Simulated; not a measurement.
# ScCl: an axial (c/a) deformation path, part 2 of 2

The task, for ScCl: look for other minima along an axial (c/a) path.

DFT PBE+D3(BJ), scalar-relativistic, plane waves, PAW. The steps go on from the part before.

## Step 6: ρ = 1.200

File input.yaml:

```yaml
crystal:
  lattice:
    - [1.6341098328, 0.9434537518, 10.0540251684]
    - [-1.6341098328, 0.9434537518, 10.0540251684]
    - [0.0, -1.8869075037, 10.0540251684]
  atoms:
    - { symbol: Sc, position: [0.2137, 0.2137, 0.2137] }
    - { symbol: Sc, position: [0.7863, 0.7863, 0.7863] }
    - { symbol: Cl, position: [0.3914, 0.3914, 0.3914] }
    - { symbol: Cl, position: [0.6086, 0.6086, 0.6086] }
basis:
  ecutwfc: 420
kpoints:
  mp_grid: { grid: [18, 18, 18] }
hamiltonian:
  xc: pbe
  dispersion: d3bj
scf:
  occupations: { method: gaussian, width: 0.15 }
output:
  forces: true
  stress: true
  eigenvalues: true
```

Launch:

```sh
> dft run input.yaml --threads 1 --pin off --max-ram 1228MiB --backend cpu --events-out ev --progress --plain --runs-dir out
```

Log:

```text
Warning: RAYON_NUM_THREADS=1 ignored (pool sized by the plan → 1); use --threads N
basis.fft_grid_basis auto: the FFT boxes are laid along the combinations [[1, 0, -1], [0, 1, -1], [0, 0, 1]] of the cell's own vectors, 3.268, 3.268 and 10.230 Å long. The dense box has 24×24×72 points. Along the cell's own vectors, as sized, it would have 72×72×72, 9.00 times as many. Of the 12 symmetry operations that the crystal satisfies within crystal.symmetry.tolerance (time reversal apart; of a slab, those that keep its plane) the dense box along the cell's own vectors carries 12, and the one as laid loses 8 of those. basis.fft_grid_basis: typed keeps the cell's own vectors: state it where this run's energies or levels are differenced outside the engine with another run's, or held beside a run that keeps those vectors.
Engine: dft, x86_64-unknown-linux-gnu
Pseudopotentials: kind: paw
Pseudopotential: Sc, paw, valence charge 11, recommended cutoff 420 eV (normal), Sc.paw
Pseudopotential: Cl, paw, valence charge 7, recommended cutoff 420 eV (normal), Cl.paw
Functional definition: PBE
  parameter kappa = 0.804
  parameter beta = 0.06672455060314922
  exchange = pbe_x(kappa = kappa, mu = beta*pi^2/3)
  correlation = pbe_c(beta = beta)
Crystal: 4 atoms, lattice volume = 93.002 Å³
Basis set: ecut = 420 eV, 1857 PW (Γ), FFT grids on a1−a3, a2−a3, a3, exchange–correlation on 48×48×144 points (8 copies of the dense FFT grid, shifted against one another)
Bands: 22, of which v1, the nominal top of the filled ones, is band 18 counted from 1 (17 counted from 0)
Symmetry: 12 space group operations
Space group: R-3m (ITA 166), of the structure as read, at distance tolerance 4.5e-5 Å
k-points: 580 of 5832
Non-local potential: Sc, projectors of the file, l = 0: 3, l = 1: 2, l = 2: 3, l = 3: 1
Non-local potential: Cl, projectors of the file, l = 0: 2, l = 1: 2, l = 2: 2
PAW form: soft (Blöchl's): semilocal exchange-correlation on the pseudo side does not see the compensation charge
PAW one-centre angular grid: Sc, 590 points (default); XC on 64 Gauss nodes
PAW one-centre angular grid: Cl, 110 points (default); XC on 64 Gauss nodes
Initial density: superposition of atomic densities (neutral atoms: chi_scale 0, normalization atom), corrected by the library's trained network
Initial wavefunctions: pseudopotential atomic-orbital guess
Functional: x = pbe(κ = 0.804, μ = 0.2195149727645171), c = pbe(β = 0.06672455060314922)
SCF iter   1: F=—  HF=-6436.931156 eV  |F-HF|=—  |Δ(HF+E_count)|=         —  Δρ=3.99e-3  dr2=4.20e-2  ethr=1.77e-3  ⟨swp⟩=4.0  Hψ=54453  notcnv=0
preconditioner: auto → LDOS  [metal: Δε(μ)=0.000 eV  Ē_g=7.187 eV  σ=0.150 eV  W_gap=0.00  n_scr=18 (ndim 8)  ℏωp=17.2 eV  f_vac=0.073  D(μ)=5.72/eV (n_scr^D=58)  β→1.0]
SCF iter   2: F=—  HF=-6436.927707 eV  |F-HF|=—  |Δ(HF+E_count)|=   3.45e-3  Δρ=2.80e-3  dr2=1.60e-2  ethr=1.17e-4  ⟨swp⟩=2.0  Hψ=21929  notcnv=0
SCF iter   3: F=—  HF=-6436.924659 eV  |F-HF|=—  |Δ(HF+E_count)|=   3.05e-3  Δρ=9.42e-4  dr2=1.81e-3  ethr=4.44e-5  ⟨swp⟩=2.0  Hψ=17008  notcnv=0
SCF iter   4: F=—  HF=-6436.924428 eV  |F-HF|=—  |Δ(HF+E_count)|=   2.30e-4  Δρ=4.18e-4  dr2=1.55e-4  ethr=5.02e-6  ⟨swp⟩=2.0  Hψ=16900  notcnv=0
SCF iter   5: F=—  HF=-6436.924428 eV  |F-HF|=—  |Δ(HF+E_count)|=   2.86e-7  Δρ=1.51e-4  dr2=1.15e-5  ethr=4.31e-7  ⟨swp⟩=2.0  Hψ=21476  notcnv=0
SCF iter   6: F=—  HF=-6436.924423 eV  |F-HF|=—  |Δ(HF+E_count)|=   4.70e-6  Δρ=5.37e-5  dr2=1.40e-6  ethr=3.20e-8  ⟨swp⟩=2.0  Hψ=20237  notcnv=0
SCF iter   7: F=—  HF=-6436.924425 eV  |F-HF|=—  |Δ(HF+E_count)|=   1.55e-6  Δρ=2.10e-5  dr2=1.75e-7  ethr=3.88e-9  ⟨swp⟩=2.0  Hψ=22129  notcnv=0
SCF iter   8: F=-6436.924425 eV  HF=-6436.924425 eV  |F-HF|=3.21e-8  |Δ(HF+E_count)|=   2.76e-7  Δρ=7.13e-6  dr2=2.19e-8  ethr=2.78e-10  ⟨swp⟩=4.4  Hψ=44636  notcnv=0
SCF 1 converged in 8 iterations: F = -6436.924425 eV  dr2 = 2.19e-8
SCF converged after 8 iterations
Free energy (F): -6436.924425 eV
Harris-Foulkes:  -6436.924425 eV  (|F-HF|=3.21e-8)
Internal energy: -6436.860842 eV  (E = F + TS)
E sigma→0 (E₀):  -6436.892633 eV
Entropy (-TS):   -0.063584 eV (-15.896 meV/atom)
Fermi energy:    7.117510 eV
--- Per-component energies (eV) ---
  E_band       = -398.937701
  E_kinetic    = 844.630332
  E_local      = -2713.618228  (includes V_loc(G=0)·N_el)
  E_nonlocal   = 221.605218
  E_hartree    = 988.305066
  E_xc         = -423.689327
  E_vxc        = -503.427931  (∫ρ·V_xc dr)
  E_paw        = -3228.813152  (= ΣΔE_a)
  E_vpaw       = -224.737075  (= ΣTr[D̂ρ^β])
  E_aug_tail   = 0.000199  (compensation charges beyond the density's cutoff)
  E_ewald      = -2124.119166
  E_disp       = -1.161782  (pairwise vdW)
  E_smearing   = -0.063584  (= −TS)
  E_closure    = 0.000000  (closes the sum)
  Σ components = -6436.924425   (vs F -6436.924425, Δ=0.00e0)
--- Forces (eV/Å), atoms counted from 1 ---
  atom   1  Sc     0.00000000    -0.00000000     0.32185963
  atom   2  Sc     0.00000000     0.00000000    -0.32185963
  atom   3  Cl     0.00000000    -0.00000000     1.02121645
  atom   4  Cl     0.00000000     0.00000000    -1.02121645
  max |Σ_I F_I| component: 0.00e0 eV/Å
--- Stress (GPa, compression-positive) ---
        3.473707       0.000000       0.000000
       -0.000000       3.473707       0.000000
        0.000000       0.000000     -11.117880
  P = ⅓ Tr σ = -1.3902 GPa (-13.902 kbar)
--- Band table (eV; the first three rows and the last of 580) ---
  k-point 0: bands = ["-42.5913", "-42.5747", "-21.2543", "-21.1240", "-21.0687", "-21.0687", "-21.0544", "-21.0544", "-9.2580", "-9.1656", "1.2997", "2.1271", "4.4882", "4.7296", "4.7296", "4.7680", "4.7680", "6.6502", "7.9461", "8.7245", "8.7245", "8.9456"]
  k-point 1: bands = ["-42.5900", "-42.5736", "-21.2516", "-21.1250", "-21.0763", "-21.0710", "-21.0639", "-21.0563", "-9.2359", "-9.1448", "1.3424", "2.1553", "4.3879", "4.5915", "4.7035", "4.7442", "4.7610", "6.6729", "7.9762", "8.6566", "8.7562", "8.9101"]
  k-point 2: bands = ["-42.5862", "-42.5706", "-21.2440", "-21.1323", "-21.0951", "-21.0899", "-21.0778", "-21.0619", "-9.1715", "-9.0840", "1.4656", "2.2348", "4.0591", "4.2181", "4.6299", "4.6754", "4.8049", "6.7349", "8.0491", "8.4756", "8.8244", "8.8515"]
  k-point 579: bands = ["-42.5913", "-42.5747", "-21.2543", "-21.1240", "-21.0687", "-21.0687", "-21.0544", "-21.0544", "-9.2509", "-9.1729", "1.5779", "1.7263", "4.7442", "4.7442", "4.7531", "4.7531", "4.8086", "6.3702", "8.0232", "8.7193", "8.7193", "8.9531"]
```

It took 22 s on 1 thread of an x86-64 CPU, shared host; peak memory 1.1 GiB.

## Step 7: ρ = 0.920

Edit input.yaml of step 6 so:

```diff
@@ -2,5 +2,5 @@
   lattice:
-    - [1.6341098328, 0.9434537518, 10.0540251684]
-    - [-1.6341098328, 0.9434537518, 10.0540251684]
-    - [0.0, -1.8869075037, 10.0540251684]
+    - [1.7854418743, 1.0308253467, 8.4219182651]
+    - [-1.7854418743, 1.0308253467, 8.4219182651]
+    - [0.0, -2.0616506935, 8.4219182651]
   atoms:
```

Launch:

```sh
> dft run input.yaml --threads 1 --pin off --max-ram 1228MiB --backend cpu --events-out ev --progress --plain --runs-dir out
```

Log:

```text
Warning: RAYON_NUM_THREADS=1 ignored (pool sized by the plan → 1); use --threads N
basis.fft_grid_basis auto: the FFT boxes are laid along the combinations [[1, 0, -1], [0, 1, -1], [0, 0, 1]] of the cell's own vectors, 3.571, 3.571 and 8.671 Å long. The dense box has 24×24×60 points. Along the cell's own vectors, as sized, it would have 60×60×60, 6.25 times as many. Of the 12 symmetry operations that the crystal satisfies within crystal.symmetry.tolerance (time reversal apart; of a slab, those that keep its plane) the dense box along the cell's own vectors carries 12, and the one as laid loses 8 of those. basis.fft_grid_basis: typed keeps the cell's own vectors: state it where this run's energies or levels are differenced outside the engine with another run's, or held beside a run that keeps those vectors.
[... 9 set-up lines as earlier in the session ...]
Crystal: 4 atoms, lattice volume = 93.002 Å³
Basis set: ecut = 420 eV, 1793 PW (Γ), FFT grids on a1−a3, a2−a3, a3, exchange–correlation on 48×48×120 points (8 copies of the dense FFT grid, shifted against one another)
Bands: 22, of which v1, the nominal top of the filled ones, is band 18 counted from 1 (17 counted from 0)
[... 2 set-up lines as earlier in the session ...]
k-points: 580 of 5832
[... 8 set-up lines as earlier in the session ...]
SCF iter   1: F=—  HF=-6437.315528 eV  |F-HF|=—  |Δ(HF+E_count)|=         —  Δρ=2.27e-3  dr2=3.06e-3  ethr=1.77e-3  ⟨swp⟩=4.1  Hψ=54634  notcnv=0
preconditioner: auto → LDOS  [metal: Δε(μ)=0.001 eV  Ē_g=7.985 eV  σ=0.150 eV  W_gap=0.00  n_scr=24 (ndim 8)  ℏωp=17.2 eV  f_vac=0.033  D(μ)=7.39/eV (n_scr^D=76)  β→1.0]
SCF iter   2: F=—  HF=-6437.316327 eV  |F-HF|=—  |Δ(HF+E_count)|=   8.00e-4  Δρ=7.43e-4  dr2=3.39e-4  ethr=8.49e-6  ⟨swp⟩=2.4  Hψ=26982  notcnv=0
SCF iter   3: F=—  HF=-6437.316379 eV  |F-HF|=—  |Δ(HF+E_count)|=   5.22e-5  Δρ=3.44e-4  dr2=9.81e-5  ethr=9.41e-7  ⟨swp⟩=2.0  Hψ=22190  notcnv=0
SCF iter   4: F=—  HF=-6437.316434 eV  |F-HF|=—  |Δ(HF+E_count)|=   5.50e-5  Δρ=1.27e-4  dr2=2.01e-5  ethr=2.73e-7  ⟨swp⟩=2.0  Hψ=22125  notcnv=0
SCF iter   5: F=—  HF=-6437.316437 eV  |F-HF|=—  |Δ(HF+E_count)|=   2.21e-6  Δρ=4.65e-5  dr2=1.93e-6  ethr=5.58e-8  ⟨swp⟩=2.0  Hψ=16357  notcnv=0
SCF iter   6: F=—  HF=-6437.316437 eV  |F-HF|=—  |Δ(HF+E_count)|=   6.73e-7  Δρ=9.81e-6  dr2=1.41e-7  ethr=5.37e-9  ⟨swp⟩=2.0  Hψ=18678  notcnv=0
SCF iter   7: F=-6437.316437 eV  HF=-6437.316437 eV  |F-HF|=7.49e-9  |Δ(HF+E_count)|=   3.29e-8  Δρ=3.69e-6  dr2=1.52e-8  ethr=2.78e-10  ⟨swp⟩=4.3  Hψ=43500  notcnv=0
SCF 1 converged in 7 iterations: F = -6437.316437 eV  dr2 = 1.52e-8
SCF converged after 7 iterations
Free energy (F): -6437.316437 eV
Harris-Foulkes:  -6437.316437 eV  (|F-HF|=7.49e-9)
Internal energy: -6437.233425 eV  (E = F + TS)
E sigma→0 (E₀):  -6437.274931 eV
Entropy (-TS):   -0.083013 eV (-20.753 meV/atom)
Fermi energy:    7.566261 eV
--- Per-component energies (eV) ---
  E_band       = -395.772342
  E_kinetic    = 845.687289
  E_local      = -2516.183550  (includes V_loc(G=0)·N_el)
  E_nonlocal   = 221.588513
  E_hartree    = 890.910955
  E_xc         = -423.924320
  E_vxc        = -503.722214  (∫ρ·V_xc dr)
  E_paw        = -3229.060591  (= ΣΔE_a)
  E_vpaw       = -224.966363  (= ΣTr[D̂ρ^β])
  E_aug_tail   = 0.000200  (compensation charges beyond the density's cutoff)
  E_ewald      = -2225.092311
  E_disp       = -1.159610  (pairwise vdW)
  E_smearing   = -0.083013  (= −TS)
  E_closure    = 0.000000  (closes the sum)
  Σ components = -6437.316437   (vs F -6437.316437, Δ=0.00e0)
--- Forces (eV/Å), atoms counted from 1 ---
  atom   1  Sc    -0.00000000    -0.00000000     0.65463728
  atom   2  Sc     0.00000000     0.00000000    -0.65463728
  atom   3  Cl     0.00000000     0.00000000    -0.02942144
  atom   4  Cl     0.00000000    -0.00000000     0.02942144
  max |Σ_I F_I| component: 2.22e-16 eV/Å
--- Stress (GPa, compression-positive) ---
       -2.415130       0.000000       0.000000
        0.000000      -2.415130      -0.000000
        0.000000      -0.000000       3.497542
  P = ⅓ Tr σ = -0.4442 GPa (-4.442 kbar)
--- Band table (eV; the first three rows and the last of 580) ---
  k-point 0: bands = ["-42.1636", "-42.1198", "-20.8830", "-20.7403", "-20.7403", "-20.6861", "-20.6861", "-20.6660", "-9.4125", "-9.1569", "1.3028", "2.6348", "3.3888", "3.3888", "3.5252", "3.5252", "5.6565", "8.0042", "8.8829", "8.8829", "9.3690", "9.3690"]
  k-point 1: bands = ["-42.1629", "-42.1197", "-20.8811", "-20.7481", "-20.7418", "-20.6903", "-20.6866", "-20.6629", "-9.3993", "-9.1473", "1.3331", "2.6455", "3.3151", "3.3732", "3.4239", "3.5154", "5.7185", "7.9573", "8.8065", "8.8762", "9.4027", "9.4398"]
  k-point 2: bands = ["-42.1608", "-42.1194", "-20.8759", "-20.7676", "-20.7461", "-20.7022", "-20.6880", "-20.6568", "-9.3607", "-9.1195", "1.4203", "2.6695", "3.1072", "3.1739", "3.3296", "3.4858", "5.8665", "7.8422", "8.6257", "8.8742", "9.4876", "9.5041"]
  k-point 579: bands = ["-42.1636", "-42.1198", "-20.8827", "-20.7403", "-20.7403", "-20.6862", "-20.6862", "-20.6662", "-9.3957", "-9.1752", "1.5756", "2.1780", "3.4230", "3.4230", "3.4894", "3.4894", "6.1582", "7.7341", "8.8532", "8.8532", "9.3943", "9.3943"]
```

Run time: 21 s. Hardware: 1 thread of an x86-64 CPU, shared host; peak memory 1.1 GiB.

## Step 8: At ρ = 1.100

Edit input.yaml of step 7 so:

```diff
@@ -2,5 +2,5 @@
   lattice:
-    - [1.7854418743, 1.0308253467, 8.4219182651]
-    - [-1.7854418743, 1.0308253467, 8.4219182651]
-    - [0.0, -2.0616506935, 8.4219182651]
+    - [1.6821992314, 0.9712181791, 9.4874083627]
+    - [-1.6821992314, 0.9712181791, 9.4874083627]
+    - [0.0, -1.9424363582, 9.4874083627]
   atoms:
```

Launch:

```sh
> dft run input.yaml --threads 1 --pin off --max-ram 1228MiB --backend cpu --events-out ev --progress --plain --runs-dir out
```

Log:

```text
[... 35 lines left out ...]
SCF 1 converged in 8 iterations: F = -6437.282379 eV  dr2 = 1.87e-8
SCF converged after 8 iterations
Free energy (F): -6437.282379 eV
Harris-Foulkes:  -6437.282379 eV  (|F-HF|=1.08e-8)
Internal energy: -6437.196745 eV  (E = F + TS)
E sigma→0 (E₀):  -6437.239562 eV
Entropy (-TS):   -0.085635 eV (-21.409 meV/atom)
Fermi energy:    7.289307 eV
--- Per-component energies (eV) ---
  E_band       = -398.178504
  E_kinetic    = 844.870599
  E_local      = -2635.442935  (includes V_loc(G=0)·N_el)
  E_nonlocal   = 221.409992
  E_hartree    = 949.630290
  E_xc         = -423.769011
  E_vxc        = -503.523198  (∫ρ·V_xc dr)
  E_paw        = -3228.859251  (= ΣΔE_a)
  E_vpaw       = -224.752633  (= ΣTr[D̂ρ^β])
  E_aug_tail   = 0.000198  (compensation charges beyond the density's cutoff)
  E_ewald      = -2163.877658
  E_disp       = -1.158970  (pairwise vdW)
  E_smearing   = -0.085635  (= −TS)
  E_closure    = 0.000000  (closes the sum)
  Σ components = -6437.282379   (vs F -6437.282379, Δ=0.00e0)
--- Forces (eV/Å), atoms counted from 1 ---
  atom   1  Sc     0.00000000     0.00000000     0.08477807
  atom   2  Sc     0.00000000    -0.00000000    -0.08477807
  atom   3  Cl     0.00000000     0.00000000     0.52121347
  atom   4  Cl     0.00000000    -0.00000000    -0.52121347
  max |Σ_I F_I| component: 1.11e-16 eV/Å
--- Stress (GPa, compression-positive) ---
        0.916715       0.000000      -0.000000
        0.000000       0.916715      -0.000000
        0.000000      -0.000000      -5.999015
  P = ⅓ Tr σ = -1.3885 GPa (-13.885 kbar)
--- Band table (eV; the first three rows and the last of 580) ---
  k-point 0: bands = ["-42.4183", "-42.3944", "-21.0963", "-20.9383", "-20.9383", "-20.9349", "-20.9149", "-20.9149", "-9.3363", "-9.2031", "1.2928", "2.2655", "4.2018", "4.2018", "4.2617", "4.2617", "4.8819", "7.1838", "8.5035", "8.8298", "8.8298", "9.1569"]
  k-point 1: bands = ["-42.4173", "-42.3937", "-21.0938", "-20.9531", "-20.9403", "-20.9272", "-20.9221", "-20.9162", "-9.3178", "-9.1864", "1.3305", "2.2877", "4.0824", "4.1000", "4.1796", "4.2427", "4.9646", "7.1867", "8.5265", "8.7620", "8.8509", "9.1420"]
  k-point 2: bands = ["-42.4144", "-42.3918", "-21.0869", "-20.9781", "-20.9459", "-20.9437", "-20.9215", "-20.9202", "-9.2639", "-9.1381", "1.4391", "2.3502", "3.7159", "3.7794", "4.1173", "4.1873", "5.1131", "7.1932", "8.5381", "8.6233", "8.9157", "9.1078"]
  k-point 579: bands = ["-42.4183", "-42.3944", "-21.0962", "-20.9383", "-20.9383", "-20.9350", "-20.9149", "-20.9149", "-9.3266", "-9.2132", "1.5567", "1.8630", "4.2218", "4.2218", "4.2413", "4.2413", "5.2530", "6.8732", "8.5750", "8.8200", "8.8200", "9.1730"]
```

Run time: 25 s. Hardware: 1 thread of an x86-64 CPU, shared host; peak memory 1.1 GiB.

## Step 9: The scan collected

The scan, with free energies counted from the undisturbed cell:

| ρ | ΔE (meV/atom) | pressure (GPa) | space group |
| --- | --- | --- | --- |
| 0.850 | 89.8 | 0.3 | R-3m |
| 0.920 | 23.2 | -0.4 | R-3m |
| 1.000 | 0.0 | -1.0 | R-3m |
| 1.100 | 31.7 | -1.4 | R-3m |
| 1.200 | 121.2 | -1.4 | R-3m |

## Step 10: Results

The summary covers parts 1 to 2.

| quantity | value |
| --- | --- |
| highest point | 121.2 meV/atom at ρ = 1.200 |

What this shows: The undisturbed cell stays the lowest of the sampled points. No sampled point inside the path is a dip, apart from those named.
